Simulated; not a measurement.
# CaZn5: candidate structures, part 3 of 3

Aim: relax 2 candidate structures of CaZn5 by the same steps and rank them by energy.

DFT PBE, scalar-relativistic, plane waves, PAW. The steps go on from the part before.

### 7 Changed: mp_grid.grid [3, 3, 3], preconditioner kerker_dos, mixing.algorithm msr1, mixing.beta 0.2, mixing.ndim 16

File input.yaml:

```yaml
crystal:
  lattice:
    - [0.0, 3.7821633774, 3.7821633774]
    - [3.7821633774, 0.0, 3.7821633774]
    - [3.7821633774, 3.7821633774, 0.0]
  atoms:
    - { symbol: Ca, position: [0.0, 0.0, 0.0] }
    - { symbol: Zn, position: [0.3750196668, 0.8749409995, 0.3750196668] }
    - { symbol: Zn, position: [0.3750196668, 0.3750196668, 0.8749409995] }
    - { symbol: Zn, position: [0.3750196668, 0.3750196668, 0.3750196668] }
    - { symbol: Zn, position: [0.8749409995, 0.3750196668, 0.3750196668] }
    - { symbol: Zn, position: [0.75, 0.75, 0.75] }
basis:
  ecutwfc: 420
kpoints:
  mp_grid: { grid: [3, 3, 3] }
hamiltonian:
  xc: pbe
scf:
  occupations: { method: gaussian, width: 0.1 }
  mixing: { preconditioner: kerker_dos, algorithm: msr1, beta: 0.2, ndim: 16 }
output:
  forces: true
  eigenvalues: true
  stress: true
```

On the command line:

```
> dft run input.yaml --threads 1 --pin off --max-ram 2560MiB --backend cpu --events-out ev --progress --plain --runs-dir out
```

Log (excerpt; [...] marks lines left out):

```text
Warning: RAYON_NUM_THREADS=1 ignored (pool sized by the plan → 1); use --threads N
[...]
Pseudopotentials: kind: paw
Pseudopotential: Ca, paw, valence charge 10, recommended cutoff 420 eV (normal), Ca.paw
Pseudopotential: Zn, paw, valence charge 12, recommended cutoff 420 eV (normal), Zn.paw
Functional definition: PBE
[...]
Crystal: 6 atoms, lattice volume = 108.206 Å³
[...]
  atom   2  Zn    -0.09049442     0.09049442    -0.09049442
  atom   3  Zn    -0.09049442    -0.09049442     0.09049442
  atom   4  Zn     0.09049442     0.09049442     0.09049442
  atom   5  Zn     0.09049442    -0.09049442    -0.09049442
  atom   6  Zn     0.00000000     0.00000000     0.00000000
[...]
--- Stress (GPa, compression-positive) ---
       -0.033514      -0.000000       0.000000
       -0.000000      -0.033514       0.000000
       -0.000000       0.000000      -0.033514
  P = ⅓ Tr σ = -0.0335 GPa (-0.335 kbar)
--- Band table (eV) ---
[...]
```

Wall time 2.1 s (1 thread of Arm Neoverse V1, shared host); peak memory 0.3 GiB.

```
    run     ending   energy change  pressure (GPa)  gap (eV)  force (eV/Å)  cycles     time
 step 6  converged               0             0.0      0.00          0.00       -  2.5 min
variant  converged  -62.7 meV/atom             0.0      0.00          0.16       7    2.1 s
```

Changing the k-point mesh and mixing moves the energy by -62.7 meV/atom, and the largest force goes from 0.00 to 0.16 eV/Å. Sampling errors of the energy have no fixed sign. Of the settings changed, the mesh is the one that moves energies this far. These settings are too coarse to quote as the system's properties.

### 8 Second relaxation, mesh chosen anew (candidate B)

File input.yaml:

```yaml
crystal:
  lattice:
    - [0.0, 3.7821633774, 3.7821633774]
    - [3.7821633774, 0.0, 3.7821633774]
    - [3.7821633774, 3.7821633774, 0.0]
  atoms:
    - { symbol: Ca, position: [0.0, 0.0, 0.0] }
    - { symbol: Zn, position: [0.3750196668, 0.8749409995, 0.3750196668] }
    - { symbol: Zn, position: [0.3750196668, 0.3750196668, 0.8749409995] }
    - { symbol: Zn, position: [0.3750196668, 0.3750196668, 0.3750196668] }
    - { symbol: Zn, position: [0.8749409995, 0.3750196668, 0.3750196668] }
    - { symbol: Zn, position: [0.75, 0.75, 0.75] }
basis:
  ecutwfc: 420
kpoints:
  mp_grid: { grid: [8, 8, 8] }
hamiltonian:
  xc: pbe
scf:
  occupations: { method: gaussian, width: 0.1 }
output:
  forces: true
  stress: true
  eigenvalues: true
relax:
  adjacent_minimum: "off"
  f_tol: 0.01
  max_steps: 80
  cell: { stress_tol: 0.05 }
```

On the command line:

```
> dft run input.yaml --threads 1 --pin off --max-ram 2560MiB --backend cpu --events-out ev --progress --plain --runs-dir out
```

Log:

```text
Warning: RAYON_NUM_THREADS=1 ignored (pool sized by the plan → 1); use --threads N
[... 9 set-up lines as earlier in the session ...]
Crystal: 6 atoms, lattice volume = 108.206 Å³
Basis set: ecut = 420 eV, 2085 PW (Γ), exchange–correlation on 72×72×72 points (8 copies of the dense FFT grid, shifted against one another)
Bands: 42, of which v1, the nominal top of the filled ones, is band 35 counted from 1 (34 counted from 0)
[... 1 set-up line as earlier in the session ...]
Space group: F-43m (ITA 216), of the structure as read, at distance tolerance 4.8e-5 Å
k-points: 29 of 512 (time reversal used)
[... 8 set-up lines as earlier in the session ...]
SCF iter   1: F=—  HF=-18412.741576 eV  |F-HF|=—  |Δ(HF+E_count)|=         —  Δρ=2.31e-3  dr2=6.36e-3  ethr=1.77e-3  ⟨swp⟩=8.9  Hψ=5341  notcnv=0
preconditioner: auto → Resta (q_TF=auto, 2.537 Å⁻¹)  ε∞=8.8  [insulator: Δε(μ)=0.110 eV  Ē_g=10.553 eV  σ=0.100 eV  W_gap=0.50  n_scr=26 (ndim 8)  ℏωp=29.4 eV  f_vac=0.000  D(μ)=0.88/eV (n_scr^D=0)  ε∞_Penn≈8.8]
SCF iter   2: F=—  HF=-18412.742061 eV  |F-HF|=—  |Δ(HF+E_count)|=   4.85e-4  Δρ=1.00e-3  dr2=8.76e-4  ethr=9.09e-6  ⟨swp⟩=2.1  Hψ=2291  notcnv=0  defer=1
SCF iter   3: F=—  HF=-18412.741716 eV  |F-HF|=—  |Δ(HF+E_count)|=   3.45e-4  Δρ=5.99e-4  dr2=6.40e-4  ethr=1.25e-6  ⟨swp⟩=2.0  Hψ=2000  notcnv=0  defer=1
SCF iter   4: F=—  HF=-18412.741571 eV  |F-HF|=—  |Δ(HF+E_count)|=   1.45e-4  Δρ=1.89e-4  dr2=5.30e-5  ethr=9.15e-7  ⟨swp⟩=2.8  Hψ=1986  notcnv=0  defer=1
SCF iter   5: F=—  HF=-18412.741582 eV  |F-HF|=—  |Δ(HF+E_count)|=   1.02e-5  Δρ=7.16e-5  dr2=3.77e-6  ethr=7.57e-8  ⟨swp⟩=2.0  Hψ=1952  notcnv=0  defer=1
SCF iter   6: F=—  HF=-18412.741581 eV  |F-HF|=—  |Δ(HF+E_count)|=   7.76e-7  Δρ=3.16e-5  dr2=7.34e-7  ethr=5.39e-9  ⟨swp⟩=2.0  Hψ=1999  notcnv=0  defer=1
SCF iter   7: F=-18412.741580 eV  HF=-18412.741580 eV  |F-HF|=3.46e-9  |Δ(HF+E_count)|=   3.65e-7  Δρ=6.03e-6  dr2=3.41e-8  ethr=1.43e-10  ⟨swp⟩=7.4  Hψ=6357  notcnv=0
SCF 1 converged in 7 iterations: F = -18412.741580 eV  dr2 = 3.41e-8
relax step   1: F+E_penalty+E_count = -18412.74158046 eV  Δ(F+E_penalty+E_count) = +0.000e0 eV  max|allowed force component| = 4.486e-3 eV/Å  Δτ_max = 0.0000 Å  P = +0.072 GPa  Ω = 108.206 Å³  (7 SCF iters, dr2 threshold 1.00e-7 eV, accepted)
Crystal: 6 atoms, lattice volume = 108.320 Å³
[... 2 set-up lines as earlier in the session ...]
iter 1 solved again at ethr=2.38e-8 eV; its pass at ethr=3.10e-3 eV (dr2=1.67e-5 eV) is discarded
SCF iter   1: F=—  HF=-18412.741583 eV  |F-HF|=—  |Δ(HF+E_count)|=         —  Δρ=1.24e-4  dr2=2.02e-5  ethr=2.38e-8  ⟨swp⟩=2.0  Hψ=5204  notcnv=0
preconditioner: auto → Resta (q_TF=auto, 2.537 Å⁻¹)  ε∞=8.8  [insulator: Δε(μ)=0.119 eV  Ē_g=10.507 eV  σ=0.100 eV  W_gap=0.53  n_scr=26 (ndim 8)  ℏωp=29.4 eV  f_vac=0.000  D(μ)=0.89/eV (n_scr^D=0)  ε∞_Penn≈8.8]
SCF iter   2: F=—  HF=-18412.741585 eV  |F-HF|=—  |Δ(HF+E_count)|=   1.85e-6  Δρ=3.44e-5  dr2=2.58e-6  ethr=2.38e-8  ⟨swp⟩=2.0  Hψ=2110  notcnv=0
SCF iter   3: F=—  HF=-18412.741575 eV  |F-HF|=—  |Δ(HF+E_count)|=   9.58e-6  Δρ=2.99e-5  dr2=1.82e-6  ethr=3.68e-9  ⟨swp⟩=2.0  Hψ=2080  notcnv=0
SCF iter   4: F=—  HF=-18412.741575 eV  |F-HF|=—  |Δ(HF+E_count)|=   6.25e-7  Δρ=9.17e-6  dr2=5.94e-8  ethr=2.60e-9  ⟨swp⟩=2.2  Hψ=2052  notcnv=0
SCF iter   5: F=-18412.741575 eV  HF=-18412.741575 eV  |F-HF|=1.27e-8  |Δ(HF+E_count)|=   2.08e-8  Δρ=3.41e-6  dr2=8.34e-9  ethr=1.88e-11  ⟨swp⟩=5.0  Hψ=4867  notcnv=0
SCF 2 converged in 5 iterations: F = -18412.741575 eV  dr2 = 8.34e-9
relax step   2: F+E_penalty+E_count = -18412.74157474 eV  Δ(F+E_penalty+E_count) = +5.718e-6 eV  max|allowed force component| = 1.845e-3 eV/Å  Δτ_max = 0.0004 Å  P = +0.018 GPa  Ω = 108.320 Å³  energy of the carried Pulay correction = -4.640e-5 eV  (5 SCF iters, dr2 threshold 1.31e-8 eV, accepted)
[... 1 set-up line as earlier in the session ...]
iter 1 solved again at ethr=2.38e-8 eV; its pass at ethr=3.10e-3 eV (dr2=1.67e-5 eV) is discarded
SCF iter   1: F=—  HF=-18412.741629 eV  |F-HF|=—  |Δ(HF+E_count)|=         —  Δρ=3.41e-6  dr2=7.53e-9  ethr=2.38e-8  ⟨swp⟩=3.0  Hψ=8909  notcnv=0
preconditioner: auto → Resta (q_TF=auto, 2.537 Å⁻¹)  ε∞=8.8  [insulator: Δε(μ)=0.119 eV  Ē_g=10.505 eV  σ=0.100 eV  W_gap=0.53  n_scr=26 (ndim 8)  ℏωp=29.4 eV  f_vac=0.000  D(μ)=0.89/eV (n_scr^D=0)  ε∞_Penn≈8.8]
SCF iter   2: F=—  HF=-18412.741629 eV  |F-HF|=—  |Δ(HF+E_count)|=   8.86e-8  Δρ=3.53e-6  dr2=8.44e-9  ethr=1.08e-11  ⟨swp⟩=3.4  Hψ=2871  notcnv=0
SCF iter   3: F=—  HF=-18412.741629 eV  |F-HF|=—  |Δ(HF+E_count)|=  9.97e-10  Δρ=1.28e-6  dr2=1.54e-9  ethr=1.08e-11  ⟨swp⟩=2.1  Hψ=1876  notcnv=0
SCF iter   4: F=—  HF=-18412.741629 eV  |F-HF|=—  |Δ(HF+E_count)|=  1.46e-11  Δρ=2.07e-7  dr2=6.21e-11  ethr=2.20e-12  ⟨swp⟩=2.0  Hψ=1481  notcnv=0
SCF iter   5: F=-18412.741629 eV  HF=-18412.741629 eV  |F-HF|=5.82e-11  |Δ(HF+E_count)|=    0.00e0  Δρ=2.06e-7  dr2=3.63e-11  ethr=1.00e-12  ⟨swp⟩=5.6  Hψ=5056  notcnv=0
SCF 3 converged in 5 iterations: F = -18412.741629 eV  dr2 = 3.63e-11
relax step   3: F+E_penalty+E_count = -18412.74162881 eV  Δ(F+E_penalty+E_count) = -5.407e-5 eV  max|allowed force component| = 1.846e-3 eV/Å  Δτ_max = 0.0000 Å  P = +0.018 GPa  Ω = 108.320 Å³  stress off target by 1.83e-2 GPa  SCF on the basis re-selected at this cell (its energy is not comparable with the rows above)  (5 SCF iters)
basis re-selected at this cell: Δ(F+E_penalty+E_count) = -5.407e-5 eV, ΔP = -0.000 GPa vs the last step (what re-selecting the basis moved, of the pressure what is left beyond the Pulay correction that the steps carried, after the strain that the cell walked since its last selection, with what the two solves' SCF thresholds leave and, on support functions, any second-order correction that the steps lacked; it is no measure of the basis error at this ecutwfc). This SCF's stress stands 1.83e-2 GPa from its target on what of the cell is left free (relax.cell.stress_tol is 5.00e-2 GPa) and its largest allowed force component is 1.85e-3 eV/Å (relax.f_tol is 1.00e-2 eV/Å): within both
SCF converged after 5 iterations
Free energy (F): -18412.741629 eV
Harris-Foulkes:  -18412.741629 eV  (|F-HF|=5.82e-11)
Internal energy: -18412.737185 eV  (E = F + TS)
E sigma→0 (E₀):  -18412.739407 eV
Entropy (-TS):   -0.004444 eV (-0.741 meV/atom)
Fermi energy:    9.651885 eV
--- Per-component energies (eV) ---
  E_band       = 51.244100
  E_kinetic    = 932.869923
  E_local      = -8978.799516  (includes V_loc(G=0)·N_el)
  E_nonlocal   = 3114.852990
  E_hartree    = 3718.318910
  E_xc         = -825.446866
  E_vxc        = -433.549079  (∫ρ·V_xc dr)
  E_paw        = -9980.794253  (= ΣΔE_a)
  E_vpaw       = -2020.765838  (= ΣTr[D̂ρ^β])
  E_aug_tail   = -0.001837  (compensation charges beyond the density's cutoff)
  E_ewald      = -6393.736536
  E_smearing   = -0.004444  (= −TS)
  E_closure    = -0.000000  (closes the sum)
  Σ components = -18412.741629   (vs F -18412.741629, Δ=0.00e0)
--- Forces (eV/Å), atoms counted from 1 ---
  atom   1  Ca    -0.00000000    -0.00000000    -0.00000000
  atom   2  Zn     0.00184607    -0.00184607     0.00184607
  atom   3  Zn     0.00184607     0.00184607    -0.00184607
  atom   4  Zn    -0.00184607    -0.00184607    -0.00184607
  atom   5  Zn    -0.00184607     0.00184607     0.00184607
  atom   6  Zn     0.00000000     0.00000000    -0.00000000
  max |Σ_I F_I| component: 1.19e-16 eV/Å
--- Stress (GPa, compression-positive) ---
        0.018315      -0.000000      -0.000000
       -0.000000       0.018315       0.000000
       -0.000000       0.000000       0.018315
  P = ⅓ Tr σ = 0.0183 GPa (0.183 kbar)
--- Band table (eV; the first three rows and the last of 29) ---
  k-point 0: bands = ["-31.3879", "-12.4503", "-12.4503", "-12.4503", "0.3785", "1.5908", "1.6700", "1.6700", "1.6700", "1.8726", "1.8726", "2.0280", "2.0280", "2.0280", "2.4524", "2.4524", "2.4778", "2.4778", "2.4778", "2.5024", "2.5024", "2.5024", "2.6401", "2.6401", "2.6725", "2.6725", "2.6725", "2.9035", "2.9035", "2.9035", "7.3617", "8.1527", "8.1527", "8.1527", "9.2997", "9.7523", "9.7523", "9.7523", "10.1092", "10.1092", "13.4041", "13.4041"]
  k-point 1: bands = ["-31.3878", "-12.4516", "-12.4504", "-12.4504", "0.4844", "1.6385", "1.6810", "1.6934", "1.6934", "1.8862", "1.8862", "2.0209", "2.0399", "2.0399", "2.4310", "2.4310", "2.4645", "2.4787", "2.4787", "2.5016", "2.5075", "2.5075", "2.6140", "2.6140", "2.6470", "2.6912", "2.6912", "2.8622", "2.8622", "2.9035", "6.5990", "7.7833", "8.1005", "8.1005", "9.4965", "9.4965", "9.5565", "10.5211", "10.5211", "10.8695", "13.0019", "13.4233"]
  k-point 2: bands = ["-31.3878", "-12.4546", "-12.4507", "-12.4507", "0.7663", "1.7118", "1.7495", "1.7495", "1.7871", "1.9313", "1.9313", "2.0163", "2.0777", "2.0777", "2.3837", "2.3837", "2.4036", "2.4610", "2.4610", "2.4995", "2.5150", "2.5150", "2.5847", "2.5847", "2.6068", "2.6946", "2.6946", "2.7699", "2.7699", "2.9035", "5.2833", "7.3908", "7.9847", "7.9847", "9.2755", "9.2755", "10.1103", "11.1125", "11.1125", "11.8701", "13.5282", "13.5282"]
  k-point 28: bands = ["-31.3876", "-12.4561", "-12.4553", "-12.4532", "1.6998", "1.7097", "1.8875", "1.8924", "2.0131", "2.0133", "2.0451", "2.0794", "2.1592", "2.2312", "2.2478", "2.2862", "2.3091", "2.3429", "2.4325", "2.4427", "2.4753", "2.4879", "2.5130", "2.5392", "2.6234", "2.6381", "2.6578", "2.6731", "2.7123", "3.6796", "3.8201", "4.7081", "5.7224", "9.2880", "9.3122", "10.2265", "10.5598", "12.2608", "12.6881", "13.5070", "13.6479", "14.5349"]
--- Relaxed structure (2 steps of the walk, 2 accepted, 1 SCFs on fresh bases) ---
  F+E_penalty+E_count = -18412.74162881 eV   max|allowed force component| = 1.846e-3 eV/Å   (the final SCF, on the basis selected at the relaxed cell)
  cell:  # Å, volume = 108.3201 Å³
    - [-1.6559959106910672e-34, 3.78349334686371, 3.78349334686371]
    - [3.78349334686371, 1.49039631962196e-33, 3.78349334686371]
    - [3.78349334686371, 3.78349334686371, 2.012671952993758e-33]
  atoms:
    - { symbol: Ca, position: [-2.312546585803591e-17, -2.31314379811322e-17, -2.3130243556512938e-17] }
    - { symbol: Zn, position: [0.3749908592074378, 0.875027422377687, 0.3749908592074378] }
    - { symbol: Zn, position: [0.3749908592074378, 0.3749908592074378, 0.875027422377687] }
    - { symbol: Zn, position: [0.3749908592074378, 0.3749908592074378, 0.3749908592074378] }
    - { symbol: Zn, position: [0.875027422377687, 0.3749908592074378, 0.3749908592074378] }
    - { symbol: Zn, position: [0.7500000000000001, 0.7500000000000001, 0.7500000000000001] }
```

Run time: 45 s. Hardware: 1 thread of Arm Neoverse V1, shared host; peak memory 0.39 GiB.

Relaxation path:

| step | energy from step 1 (eV/cell) | largest force component (eV/Å) | pressure (GPa) | volume (Å³) |
| --- | --- | --- | --- | --- |
| 1 | 0.0000 | 0.0045 | 0.07 | 108.21 |
| 2 | 0.0000 | 0.0018 | 0.02 | 108.32 |
| 3 | 0.0000 | 0.0018 | 0.02 | 108.32 |

Step 1 is the start. Step 3 repeats the geometry before it on a plane-wave basis chosen anew for that cell, so its energy need not be comparable with the rows above.

Lengths and angles in the start's conventional setting:

|  | before | after | change |
| --- | --- | --- | --- |
| a (Å) | 7.564 | 7.567 | 0.0 % |
| b (Å) | 7.564 | 7.567 | 0.0 % |
| c (Å) | 7.564 | 7.567 | 0.0 % |
| volume (Å³/atom) | 18.03 | 18.05 | +0.1 % |
| shortest distance (Å) | 2.674 | 2.675 | 0.0 % |
| space group (0.01 Å) | F-43m | F-43m | same |

The run keeps the 24 symmetry operations of the start, so it could not have lowered the symmetry.

### 9 Changed: mixing.algorithm broyden, mixing.beta 0.9

File input.yaml:

```yaml
crystal:
  lattice:
    - [0.0, 3.7834933469, 3.7834933469]
    - [3.7834933469, 0.0, 3.7834933469]
    - [3.7834933469, 3.7834933469, 0.0]
  atoms:
    - { symbol: Ca, position: [0.0, 0.0, 0.0] }
    - { symbol: Zn, position: [0.3749908592, 0.8750274224, 0.3749908592] }
    - { symbol: Zn, position: [0.3749908592, 0.3749908592, 0.8750274224] }
    - { symbol: Zn, position: [0.3749908592, 0.3749908592, 0.3749908592] }
    - { symbol: Zn, position: [0.8750274224, 0.3749908592, 0.3749908592] }
    - { symbol: Zn, position: [0.75, 0.75, 0.75] }
basis:
  ecutwfc: 420
kpoints:
  mp_grid: { grid: [8, 8, 8] }
hamiltonian:
  xc: pbe
scf:
  occupations: { method: gaussian, width: 0.1 }
  mixing: { algorithm: broyden, beta: 0.9 }
output:
  forces: true
  eigenvalues: true
  stress: true
```

On the command line:

```
> dft run input.yaml --threads 1 --pin off --max-ram 2560MiB --backend cpu --events-out ev --progress --plain --runs-dir out
```

Log (excerpt; [...] marks lines left out):

```text
Warning: RAYON_NUM_THREADS=1 ignored (pool sized by the plan → 1); use --threads N
[...]
[... 4 set-up lines as earlier in the session ...]
[...]
Crystal: 6 atoms, lattice volume = 108.320 Å³
[...]
  atom   3  Zn     0.00184622     0.00184622    -0.00184622
  atom   4  Zn    -0.00184622    -0.00184622    -0.00184622
  atom   5  Zn    -0.00184622     0.00184622     0.00184622
  atom   6  Zn     0.00000000    -0.00000000    -0.00000000
[...]
--- Stress (GPa, compression-positive) ---
        0.018309       0.000000      -0.000000
       -0.000000       0.018309       0.000000
       -0.000000       0.000000       0.018309
  P = ⅓ Tr σ = 0.0183 GPa (0.183 kbar)
--- Band table (eV; the first three rows and the last of 29) ---
[...]
```

Wall time 15 s (1 thread of Arm Neoverse V1, shared host); peak memory 0.36 GiB.

```
    run     ending  energy change  pressure (GPa)  gap (eV)  force (eV/Å)  cycles  time
 step 8  converged              0             0.0      0.00          0.00       -  45 s
variant  converged   0.0 meV/atom             0.0      0.00          0.00       9  15 s
```

The changed mixing doesn't alter the result here (within 0.5 meV/atom).

### 10 What came out

This closing draws on all 3 parts.

Formation energies count from the elements, computed with the same settings in runs not shown here.

```
candidate                                                              start  space group at the end  atoms  volume (Å³/atom)  energy above the lowest (meV/atom)  gap on the mesh (eV)  formation energy (eV/atom)
        A  structure listed in a database for this formula (P6/mmm, No. 191)                  P6/mmm      6             17.78                                 0.0                  0.00                      -0.235
        B                                        Be5Au type (F-43m, No. 216)                   F-43m      6             18.05                               113.5                  0.00                      -0.121
```

**Reading.** The lowest is A, in P6/mmm; B follows 113 meV/atom higher. The ranking holds among these candidates alone. With -0.23 eV/atom the lowest lies under the elements, which doesn't yet make it stable against other compounds of them.
